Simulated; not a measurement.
# CH5Cl2GaSe: a spread of methods and bases

Aim: run CH5Cl2GaSe under a spread of inputs, and see what each costs and gives.

Method: the settings change from run to run; program: unnamed code, Gaussian basis.

### 1 The relaxed structure

An earlier PBE0-D4 in a triple-zeta def2 set relaxation fixed the geometry.

10 atoms, charge 0, spin multiplicity 1.

Atoms are counted from 1 here; the program's logs count them from 0.

Bond lengths: C1–Ga2 1.955 Å, C1–H6 1.092 Å, C1–H7 1.091 Å, C1–H8 1.091 Å, Ga2–Cl3 2.173 Å, Ga2–Cl4 2.173 Å, Ga2–Se5 2.699 Å, Se5–H9 1.470 Å, Se5–H10 1.470 Å. Angles: Ga2–C1–H6 109.1°, Ga2–C1–H7 110.6°, Ga2–C1–H8 110.6°, H6–C1–H7 108.4°, H6–C1–H8 108.4°, H7–C1–H8 109.6°, C1–Ga2–Cl3 120.1°, C1–Ga2–Cl4 120.1°, C1–Ga2–Se5 106.6°, Cl3–Ga2–Cl4 113.5°, Cl3–Ga2–Se5 93.9°, Cl4–Ga2–Se5 94.0°, Ga2–Se5–H9 97.7°, Ga2–Se5–H10 97.8°, H9–Se5–H10 91.6°.

### 2 PBEsol/def2-SVPD

Options: atoms shaken by 0.08 Å, D3(BJ) dispersion.

File in.yaml:

```yaml
crystal:
  periodic: [false, false, false]
  atoms:
    - {symbol: C, position_ang: [-1.358852, -0.630803, -0.034489]}
    - {symbol: Ga, position_ang: [0.554138, -0.922735, -0.302353]}
    - {symbol: Cl, position_ang: [1.643707, -1.892335, 1.240003]}
    - {symbol: Cl, position_ang: [1.524100, -0.937401, -2.190192]}
    - {symbol: Se, position_ang: [1.678747, 1.596736, 0.329733]}
    - {symbol: H, position_ang: [-1.886564, -1.644941, -0.255314]}
    - {symbol: H, position_ang: [-1.540515, -0.277462, 0.967598]}
    - {symbol: H, position_ang: [-1.831211, 0.054336, -0.804374]}
    - {symbol: H, position_ang: [0.826578, 1.974328, 1.534800]}
    - {symbol: H, position_ang: [0.586268, 2.453781, -0.518429]}
basis:
  gaussian: {orbitals: def2-SVPD}
hamiltonian: {xc: {name: PBEsol}, dispersion: d3bj}
output: {forces: true}
```

Command:

```
$ dft run in.yaml --threads 4 --pin off --events-out ev --progress --plain --max-ram 11315MiB
```

The program printed:

```text
Functional definition: PBEsol
  name "PBEsol"
  cite "Perdew et al., Phys. Rev. Lett. 100, 136406 (2008) doi:10.1103/PhysRevLett.100.136406"
  cite "Perdew, Burke & Ernzerhof, Phys. Rev. Lett. 77, 3865 (1996) doi:10.1103/PhysRevLett.77.3865"
  parent pbesol
  exchange = pbesol_x
  correlation = pbesol_c
1907 factors; their error is unknown
mean field evaluation 1: about -143708.1996 eV, gradient 6.5e1 eV
mean field evaluation 2: about -143691.7153 eV, gradient 9.8e1 eV
mean field evaluation 4: about -143716.9343 eV, gradient 7.0e0 eV
mean field evaluation 8: about -143717.0733 eV, gradient 1.6e-1 eV
mean field evaluation 16: about -143717.0197 eV, gradient 5.4e-4 eV
mean field -143717.01967067 eV, -5281.5030580022 hartree, gradient 4.1e-5 eV, S^2 0.000000; 0 other end points of the search recorded, 0 dependent functions left out
the calculation of the forces begins
reference -143717.01973678 eV, -5281.5030604318 hartree; 55, 55 occupied and 138, 138 virtual orbitals, 1907 factors
Total energy: -143717.16891099 eV, -5281.5085424828 hartree
Atom 0 at    -1.358852    -0.630803    -0.034489 Å, force    -0.755785    -1.276936    -2.217387 eV/Å
Atom 1 at     0.554138    -0.922735    -0.302353 Å, force    -0.905050     0.928431     0.301737 eV/Å
Atom 2 at     1.643707    -1.892335     1.240003 Å, force     0.528889    -0.515469     0.693211 eV/Å
Atom 3 at     1.524100    -0.937401    -2.190192 Å, force     0.386693    -0.054010    -0.846900 eV/Å
Atom 4 at     1.678747     1.596736     0.329733 Å, force    -2.077062     1.205426    -0.599914 eV/Å
Atom 5 at    -1.886564    -1.644941    -0.255314 Å, force     0.634727     1.159218     0.655744 eV/Å
Atom 6 at    -1.540515    -0.277462     0.967598 Å, force    -0.324750     0.171889     0.942658 eV/Å
Atom 7 at    -1.831211     0.054336    -0.804374 Å, force     0.522293    -0.201668     0.565419 eV/Å
Atom 8 at     0.826578     1.974328     1.534800 Å, force     0.491456    -0.318813    -0.369584 eV/Å
Atom 9 at     0.586268     2.453781    -0.518429 Å, force     1.498588    -1.098068     0.875016 eV/Å
Dipole moment:    -0.435519     0.777777     0.212240 e Å
```

Wall time 3.6 s (4 threads of Arm Neoverse V2, shared host).

Largest force 2.668 eV/Å, dipole 4.40 D.

### 3 RPA/ANO-RCC-VTZP

Set apart from the defaults: charge +1, multiplicity 2, coordinates scaled by 1.25, a grid of angular degree 23, correlated electrons set to all.

File in.yaml:

```yaml
crystal:
  periodic: [false, false, false]
  atoms:
    - {symbol: C, position_ang: [-1.731502, -0.813542, -0.022997]}
    - {symbol: Ga, position_ang: [0.686317, -0.997202, -0.325484]}
    - {symbol: Cl, position_ang: [2.206014, -2.234717, 1.554951]}
    - {symbol: Cl, position_ang: [1.740784, -1.125587, -2.825016]}
    - {symbol: Se, position_ang: [1.970490, 2.056090, 0.314854]}
    - {symbol: H, position_ang: [-2.305426, -2.026908, -0.269199]}
    - {symbol: H, position_ang: [-2.028980, -0.447526, 1.256162]}
    - {symbol: H, position_ang: [-2.256015, 0.095819, -0.892881]}
    - {symbol: H, position_ang: [1.055608, 2.385758, 1.874051]}
    - {symbol: H, position_ang: [0.766461, 3.043691, -0.660814]}
basis:
  gaussian: {orbitals: ANO-RCC-VTZP, final_grid: {core_spheres: 8, valence_spheres: 7, degree: 23}}
total_charge: 1
magnetization: {spin_polarized: true, initial_magnetization: 1}
hamiltonian: {xc: {name: HF}}
correlation: {method: rpa, electrons: all}
```

Same command.

The program printed:

```text
Functional definition: HF
  name "HF"
  cite "Fock, Z. Phys. 61, 126 (1930) doi:10.1007/BF01340294"
  parent pbe
  exchange = exact_x
  correlation = 0
1603 factors; integrals over basis functions are off by at most 9.9e-4 eV
mean field evaluation 1: about -145097.4589 eV, gradient 2.6e1 eV
mean field evaluation 2: about -145097.5095 eV, gradient 2.6e1 eV
mean field evaluation 4: about -145103.1040 eV, gradient 4.0e0 eV
mean field evaluation 8: about -145103.4492 eV, gradient 1.0e0 eV
mean field evaluation 16: about -145103.7886 eV, gradient 6.7e-3 eV
mean field evaluation 32: about -145103.6595 eV, gradient 3.9e-1 eV
mean field evaluation 64: about -145103.6740 eV, gradient 2.6e-1 eV
mean field evaluation 96: about -145104.5390 eV, gradient 3.2e-6 eV
mean field evaluation 128: about -145104.2600 eV, gradient 2.0e0 eV
mean field evaluation 160: about -145104.5365 eV, gradient 9.1e-2 eV
mean field evaluation 192: about -145104.5385 eV, gradient 8.2e-2 eV
mean field evaluation 224: about -145104.5134 eV, gradient 1.9e-1 eV
mean field evaluation 256: about -145104.5090 eV, gradient 2.0e0 eV
mean field evaluation 288: about -145104.4899 eV, gradient 2.5e-1 eV
mean field evaluation 320: about -145103.3958 eV, gradient 3.0e-1 eV
mean field evaluation 352: about -145103.4139 eV, gradient 1.6e-4 eV
mean field -145104.53903730 eV, -5332.4934542317 hartree, gradient 1.5e-6 eV, S^2 1.533700; 16 other end points of the search recorded, 0 dependent functions left out
reference -145104.53903730 eV, -5332.4934542317 hartree; 55, 54 occupied and 199, 200 virtual orbitals, 1603 factors
Total energy: -145150.81852726 eV, -5334.1941941183 hartree
Relativity: scalar
```

Wall time 4.9 min (4 threads of Arm Neoverse V2, shared host); peak memory 1.6 GiB.

⟨S²⟩ 1.534. The spin excess of 0.78 shows a contaminated determinant.

### 4 PBE-QIDH/STO-3G

Options: multiplicity 3.

File in.yaml:

```yaml
crystal:
  periodic: [false, false, false]
  atoms:
    - {symbol: C, position_ang: [-1.385202, -0.650833, -0.018398]}
    - {symbol: Ga, position_ang: [0.549053, -0.797762, -0.260388]}
    - {symbol: Cl, position_ang: [1.764811, -1.787774, 1.243961]}
    - {symbol: Cl, position_ang: [1.392627, -0.900470, -2.260013]}
    - {symbol: Se, position_ang: [1.576392, 1.644872, 0.251883]}
    - {symbol: H, position_ang: [-1.844340, -1.621527, -0.215359]}
    - {symbol: H, position_ang: [-1.623184, -0.358021, 1.004929]}
    - {symbol: H, position_ang: [-1.804812, 0.076655, -0.714304]}
    - {symbol: H, position_ang: [0.844486, 1.908607, 1.499241]}
    - {symbol: H, position_ang: [0.613169, 2.434953, -0.528651]}
basis:
  gaussian: {orbitals: STO-3G}
magnetization: {spin_polarized: true, initial_magnetization: 2}
hamiltonian: {xc: {name: PBE-QIDH}}
output: {forces: true}
```

The command is unchanged.

The program printed:

```text
Functional definition: PBE-QIDH
  name "PBE-QIDH"
  cite "Brémond, Sancho-García, Pérez-Jiménez & Adamo, J. Chem. Phys. 141, 031101 (2014) doi:10.1063/1.4890314"
  cite "Perdew, Burke & Ernzerhof, Phys. Rev. Lett. 77, 3865 (1996) doi:10.1103/PhysRevLett.77.3865"
  parameter a = 3^(-1/3)
  parameter c = 1/3
  exchange = (1 - a)*pbe_x + a*exact_x
  correlation = (1 - c)*pbe_c + c*(mp2_os + mp2_ss)
701 factors; integrals over basis functions are off by at most 4.0e-5 eV
mean field evaluation 1: about -142210.9743 eV, gradient 4.5e1 eV
mean field evaluation 2: about -142211.0199 eV, gradient 4.5e1 eV
mean field evaluation 4: about -142221.9237 eV, gradient 1.6e1 eV
mean field evaluation 8: about -142224.2879 eV, gradient 1.5e0 eV
mean field evaluation 16: about -142225.6041 eV, gradient 4.5e-1 eV
mean field evaluation 32: about -142225.7245 eV, gradient 5.4e-8 eV
mean field evaluation 64: about -142222.5671 eV, gradient 1.0e1 eV
mean field -142225.72453741 eV, -5226.6989726911 hartree, gradient 3.1e-7 eV, S^2 2.014866; 8 other end points of the search recorded, 0 dependent functions left out
29 core orbitals not correlated: weight in the atoms' cores, before any rotation towards them, 0.999 or more for the frozen orbitals, at most 0.000 for the correlated occupied ones
reference -142225.72454563 eV, -5226.6989729932 hartree; 27, 25 occupied and 8, 10 virtual orbitals, 701 factors
second order -3.65660656 eV of doubles, -0.00000000 eV of singles
the calculation of the forces begins
Total energy: -142226.94341448 eV, -5226.7437655974 hartree
Atom 0 at    -1.385202    -0.650833    -0.018398 Å, force    -0.006466    -0.754093    -0.190290 eV/Å
Atom 1 at     0.549053    -0.797762    -0.260388 Å, force    -1.562841    -1.758197    -0.281290 eV/Å
Atom 2 at     1.764811    -1.787774     1.243961 Å, force     0.336308    -0.232307     0.502675 eV/Å
Atom 3 at     1.392627    -0.900470    -2.260013 Å, force     0.219374     0.048549    -0.608781 eV/Å
Atom 4 at     1.576392     1.644872     0.251883 Å, force     1.181023     3.067447     0.659031 eV/Å
Atom 5 at    -1.844340    -1.621527    -0.215359 Å, force    -0.379956     0.162724     0.081660 eV/Å
Atom 6 at    -1.623184    -0.358021     1.004929 Å, force    -0.027244     0.068314    -0.010583 eV/Å
Atom 7 at    -1.804812     0.076655    -0.714304 Å, force    -0.021390     0.053733     0.047017 eV/Å
Atom 8 at     0.844486     1.908607     1.499241 Å, force     0.111045    -0.282861    -0.271642 eV/Å
Atom 9 at     0.613169     2.434953    -0.528651 Å, force     0.150147    -0.373309     0.072203 eV/Å
Dipole moment:    -0.638941     1.033610     0.333444 e Å
```

Run time: 25 s. Hardware: 4 threads of Arm Neoverse V2, shared host.

Largest force 3.352 eV/Å, dipole 6.05 D, ⟨S²⟩ 2.015.

### 5 PBE-QIDH/cc-pVTZ

Edit in.yaml of step 4 so:

```diff
@@ -14,5 +14,3 @@
 basis:
-  gaussian: {orbitals: STO-3G}
-magnetization: {spin_polarized: true, initial_magnetization: 2}
+  gaussian: {orbitals: cc-pVTZ}
 hamiltonian: {xc: {name: PBE-QIDH}}
-output: {forces: true}
```

Launched as before.

The program printed:

```text
Functional definition: PBE-QIDH
  name "PBE-QIDH"
  cite "Brémond, Sancho-García, Pérez-Jiménez & Adamo, J. Chem. Phys. 141, 031101 (2014) doi:10.1063/1.4890314"
  cite "Perdew, Burke & Ernzerhof, Phys. Rev. Lett. 77, 3865 (1996) doi:10.1103/PhysRevLett.77.3865"
  parameter a = 3^(-1/3)
  parameter c = 1/3
  exchange = (1 - a)*pbe_x + a*exact_x
  correlation = (1 - c)*pbe_c + c*(mp2_os + mp2_ss)
1509 factors; integrals over basis functions are off by at most 1.1e-3 eV
mean field evaluation 1: about -143838.1337 eV, gradient 3.7e1 eV
mean field evaluation 2: about -143838.2536 eV, gradient 3.7e1 eV
mean field evaluation 4: about -143841.5939 eV, gradient 2.6e0 eV
mean field evaluation 8: about -143841.6174 eV, gradient 1.4e-1 eV
mean field evaluation 16: about -143841.6175 eV, gradient 3.7e-5 eV
mean field -143841.61752953 eV, -5286.0819448601 hartree, gradient 9.7e-6 eV, S^2 0.000000; 0 other end points of the search recorded, 0 dependent functions left out
29 core orbitals not correlated: weight in the atoms' cores, before any rotation towards them, 1.000 or more for the frozen orbitals, at most 0.000 for the correlated occupied ones
reference -143841.61754327 eV, -5286.0819453651 hartree; 26, 26 occupied and 199, 199 virtual orbitals, 1509 factors
second order -29.41219613 eV of doubles, -0.00000000 eV of singles
Total energy: -143851.42160865 eV, -5286.4422381222 hartree
```

Run time: 12 s. Hardware: 4 threads of Arm Neoverse V2, shared host; peak memory 0.83 GiB.

### 6 B2PLYP/cc-pVTZ-DK

Edit in.yaml of step 5 so:

```diff
@@ -14,3 +14,4 @@
 basis:
-  gaussian: {orbitals: cc-pVTZ}
-hamiltonian: {xc: {name: PBE-QIDH}}
+  gaussian: {orbitals: cc-pVTZ-DK}
+hamiltonian: {xc: {name: B2PLYP}}
+output: {forces: true}
```

The command is unchanged.

The program printed:

```text
Functional definition: B2PLYP
  name "B2PLYP"
  cite "Grimme, J. Chem. Phys. 124, 034108 (2006) doi:10.1063/1.2148954"
  cite "Becke, Phys. Rev. A 38, 3098 (1988) doi:10.1103/PhysRevA.38.3098"
  cite "Lee, Yang & Parr, Phys. Rev. B 37, 785 (1988) doi:10.1103/PhysRevB.37.785"
  parameter a = 0.53
  parameter c = 0.27
  exchange = (1 - a)*b88_x + a*exact_x
  correlation = (1 - c)*lyp_c + c*(mp2_os + mp2_ss)
1506 factors; integrals over basis functions are off by at most 1.1e-3 eV
mean field evaluation 1: about -145219.5192 eV, gradient 4.4e1 eV
mean field evaluation 2: about -145219.6114 eV, gradient 4.4e1 eV
mean field evaluation 4: about -145224.0360 eV, gradient 3.1e0 eV
mean field evaluation 8: about -145224.0615 eV, gradient 1.2e-1 eV
mean field evaluation 16: about -145224.0615 eV, gradient 2.0e-5 eV
mean field -145224.06154366 eV, -5336.8858253251 hartree, gradient 5.3e-6 eV, S^2 0.000000; 0 other end points of the search recorded, 0 dependent functions left out
29 core orbitals not correlated: weight in the atoms' cores, before any rotation towards them, 1.000 or more for the frozen orbitals, at most 0.000 for the correlated occupied ones
reference -145224.06173778 eV, -5336.8858324588 hartree; 26, 26 occupied and 199, 199 virtual orbitals, 1506 factors
second order -32.04963572 eV of doubles, -0.00000000 eV of singles
the calculation of the forces begins
Total energy: -145232.71513942 eV, -5337.2038391037 hartree
Relativity: scalar
Atom 0 at    -1.385202    -0.650833    -0.018398 Å, force    -0.076589    -0.002160     0.007445 eV/Å
Atom 1 at     0.549053    -0.797762    -0.260388 Å, force    -0.132049    -0.032255     0.005615 eV/Å
Atom 2 at     1.764811    -1.787774     1.243961 Å, force     0.034123    -0.042606     0.044290 eV/Å
Atom 3 at     1.392627    -0.900470    -2.260013 Å, force     0.022566    -0.014582    -0.064706 eV/Å
Atom 4 at     1.576392     1.644872     0.251883 Å, force    -0.138394     0.190906     0.065420 eV/Å
Atom 5 at    -1.844340    -1.621527    -0.215359 Å, force     0.049448     0.088527     0.017273 eV/Å
Atom 6 at    -1.623184    -0.358021     1.004929 Å, force     0.026884    -0.026939    -0.099015 eV/Å
Atom 7 at    -1.804812     0.076655    -0.714304 Å, force     0.044244    -0.068974     0.067518 eV/Å
Atom 8 at     0.844486     1.908607     1.499241 Å, force     0.071783    -0.016857    -0.134482 eV/Å
Atom 9 at     0.613169     2.434953    -0.528651 Å, force     0.097985    -0.075061     0.090642 eV/Å
Dipole moment:    -0.437320     0.922850     0.282363 e Å
```

It took 28 s on 4 threads of Arm Neoverse V2, shared host; peak memory 0.95 GiB.

Largest force 0.245 eV/Å, dipole 5.09 D.

### 7 revPBE/6-31G*

Set apart from the defaults: D4 dispersion.

Edit in.yaml of step 6 so:

```diff
@@ -14,4 +14,4 @@
 basis:
-  gaussian: {orbitals: cc-pVTZ-DK}
-hamiltonian: {xc: {name: B2PLYP}}
+  gaussian: {orbitals: "6-31G*"}
+hamiltonian: {xc: {name: revPBE}, dispersion: d4}
 output: {forces: true}
```

The command is unchanged.

The program printed:

```text
Functional definition: revPBE
  name "revPBE"
  cite "Zhang & Yang, Phys. Rev. Lett. 80, 890 (1998) doi:10.1103/PhysRevLett.80.890"
  cite "Perdew, Burke & Ernzerhof, Phys. Rev. Lett. 77, 3865 (1996) doi:10.1103/PhysRevLett.77.3865"
  parameter kappa = 1.245
  parameter beta = 0.06672455060314922
  exchange = pbe_x(kappa = kappa, mu = beta*pi^2/3)
  correlation = pbe_c(beta = beta)
1609 factors; their error is unknown
mean field evaluation 1: about -143856.9160 eV, gradient 6.0e1 eV
mean field evaluation 2: about -143844.3867 eV, gradient 9.0e1 eV
mean field evaluation 4: about -143864.4889 eV, gradient 4.6e0 eV
mean field evaluation 8: about -143864.5440 eV, gradient 1.3e-1 eV
mean field evaluation 16: about -143864.4749 eV, gradient 1.6e-4 eV
mean field -143864.47486187 eV, -5286.9219363303 hartree, gradient 1.6e-5 eV, S^2 0.000000; 0 other end points of the search recorded, 0 dependent functions left out
the calculation of the forces begins
reference -143864.47492362 eV, -5286.9219385997 hartree; 55, 55 occupied and 78, 78 virtual orbitals, 1609 factors
Total energy: -143865.23794590 eV, -5286.9499791510 hartree
Atom 0 at    -1.385202    -0.650833    -0.018398 Å, force     0.093865     0.009508    -0.007513 eV/Å
Atom 1 at     0.549053    -0.797762    -0.260388 Å, force    -0.264828     0.136230     0.062206 eV/Å
Atom 2 at     1.764811    -1.787774     1.243961 Å, force     0.265328    -0.226339     0.323085 eV/Å
Atom 3 at     1.392627    -0.900470    -2.260013 Å, force     0.184501    -0.033617    -0.436464 eV/Å
Atom 4 at     1.576392     1.644872     0.251883 Å, force     0.609627    -0.220400    -0.126141 eV/Å
Atom 5 at    -1.844340    -1.621527    -0.215359 Å, force    -0.130910    -0.347162    -0.073827 eV/Å
Atom 6 at    -1.623184    -0.358021     1.004929 Å, force    -0.061515     0.104640     0.363273 eV/Å
Atom 7 at    -1.804812     0.076655    -0.714304 Å, force    -0.126567     0.259980    -0.250897 eV/Å
Atom 8 at     0.844486     1.908607     1.499241 Å, force    -0.252983     0.085945     0.352825 eV/Å
Atom 9 at     0.613169     2.434953    -0.528651 Å, force    -0.316517     0.231216    -0.206547 eV/Å
Dipole moment:    -0.510497     0.980970     0.305267 e Å
```

Wall time 1.9 s (4 threads of Arm Neoverse V2, shared host).

Largest force 0.660 eV/Å, dipole 5.51 D.

### 8 wB97X-V/6-31G*

Options: unrestricted orbitals.

Edit in.yaml of step 7 so:

```diff
@@ -15,3 +15,4 @@
   gaussian: {orbitals: "6-31G*"}
-hamiltonian: {xc: {name: revPBE}, dispersion: d4}
+magnetization: {spin_polarized: true, initial_magnetization: 0}
+hamiltonian: {xc: {name: wB97X-V}}
 output: {forces: true}
```

The command is unchanged.

The program printed:

```text
Functional definition: wB97X-V
  name "wB97X-V"
  cite "Mardirossian & Head-Gordon, Phys. Chem. Chem. Phys. 16, 9904 (2014) doi:10.1039/C3CP54374A"
  cite "Becke, J. Chem. Phys. 107, 8554 (1997) doi:10.1063/1.475007"
  cite "Vydrov & Van Voorhis, J. Chem. Phys. 133, 244103 (2010) doi:10.1063/1.3521275"
  parameter omega = 0.3/bohr
  parameter cx = 0.167
  parameter cx1 = 0.603
  parameter cx2 = 1.194
  parameter css0 = 0.556
  parameter css1 = -0.257
  parameter cos0 = 1.219
  parameter cos1 = -1.850
  parameter b = 6.0
  parameter c = 0.01
  exchange = spin_sum(e_x_unif_sr(omega)*poly(b97_u_x, 1 - cx, cx1, cx2)) + cx*exact_x_sr(omega) + exact_x_lr(omega)
  correlation = spin_sum(e_c_pw_same_spin*poly(b97_u_same, css0, css1))
      + integral(e_c_pw_opposite_spin*poly(b97_u_opposite, cos0, cos1)) + vv10(b, c)
1272 factors; integrals over basis functions are off by at most 5.5e-4 eV
314 factors; integrals over basis functions are off by at most 3.3e-6 eV
mean field evaluation 1: about -143860.8521 eV, gradient 2.5e1 eV
mean field evaluation 2: about -143862.5203 eV, gradient 2.1e1 eV
mean field evaluation 4: about -143863.9473 eV, gradient 8.6e-1 eV
mean field evaluation 8: about -143864.0094 eV, gradient 6.1e-2 eV
mean field evaluation 16: about -143864.0094 eV, gradient 2.3e-5 eV
mean field -143864.00941059 eV, -5286.9048313113 hartree, gradient 2.3e-5 eV, S^2 0.000000; 0 other end points of the search recorded, 0 dependent functions left out
the calculation of the forces begins
reference -143864.00940829 eV, -5286.9048312267 hartree; 55, 55 occupied and 78, 78 virtual orbitals, 1272 factors
Total energy: -143864.00940829 eV, -5286.9048312267 hartree
Atom 0 at    -1.385202    -0.650833    -0.018398 Å, force     0.286422    -0.006145    -0.031846 eV/Å
Atom 1 at     0.549053    -0.797762    -0.260388 Å, force    -0.076873     0.040685     0.017663 eV/Å
Atom 2 at     1.764811    -1.787774     1.243961 Å, force     0.013727    -0.033658     0.018926 eV/Å
Atom 3 at     1.392627    -0.900470    -2.260013 Å, force     0.008068    -0.019969    -0.034506 eV/Å
Atom 4 at     1.576392     1.644872     0.251883 Å, force    -0.028549    -0.002884     0.002691 eV/Å
Atom 5 at    -1.844340    -1.621527    -0.215359 Å, force    -0.066313    -0.135829    -0.027210 eV/Å
Atom 6 at    -1.623184    -0.358021     1.004929 Å, force    -0.053965     0.045690     0.157115 eV/Å
Atom 7 at    -1.804812     0.076655    -0.714304 Å, force    -0.081593     0.111437    -0.102748 eV/Å
Atom 8 at     0.844486     1.908607     1.499241 Å, force     0.002709    -0.007188     0.029256 eV/Å
Atom 9 at     0.613169     2.434953    -0.528651 Å, force    -0.003633     0.007859    -0.029340 eV/Å
Dipole moment:    -0.528985     1.015277     0.316020 e Å
```

Run time: 17 s. Hardware: 4 threads of Arm Neoverse V2, shared host; peak memory 0.87 GiB.

Largest force 0.288 eV/Å, dipole 5.70 D, ⟨S²⟩ 0.000.

(Continued in part 2 of 2.)
